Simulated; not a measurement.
**Cd in [Kr] 4d10 5s2: an all-electron calculation**

What are the levels of neutral cadmium, how large are its shells, and how does its energy divide?

Method: scalar-relativistic Kohn-Sham, BP86, spin-polarised, spherical densities, point nucleus. Code: a radial shooting solver on a logarithmic mesh, Libxc functionals.

## (1) The system

```
element       : cadmium (Z = 48)
charge        : 0
electrons     : 48
configuration : [Kr] 4d10 5s2
```

Outer shells as boxes (Hund's rule):

Cd
```
[Kr] core
4d [↑↓][↑↓][↑↓][↑↓][↑↓]
5s [↑↓]
```

## (2) Self-consistent calculation

The run's settings:

```text
Z 48
configuration [Kr] 4d10 5s2 5p0 6s0
relativity scalar-relativistic
functional b88,p86
spin polarised
nucleus point
c 137.035999084
```

**Question.** What will this run give?

The runs gave:

| quantity | value |
| --- | --- |
| total energy | -5595.71204 hartree |
| exchange-correlation share of it | 2.78 % |
| −T/E | 1.0406 |
| highest occupied level | 5s, -5.851 eV |
| most extended occupied level | 5s down, <r> = 2.88 bohr |
| radius at density 0.001 e/bohr³ | 4.38 bohr |
| maxima of the radial density | 4 |
| ionisation energy, NIST | 8.994 (exp.) eV |

**Reading.** 5 principal shells are occupied and 4 maxima appear in the radial density; where shells overlap, one shows as a shoulder or not at all. Relativity lifts −T/E to 1.041. Minus the highest eigenvalue, 5.851 eV, is 65 % of the tabulated ionisation energy (8.994 eV); the potential of a semilocal functional falls off too fast, so its top eigenvalue is too shallow. 

**Sources of the measured values.**

NIST reports: ionisation energy of Cd 8.99382 eV.

The run behind this needed 0.25 s on one thread (processor not recorded).
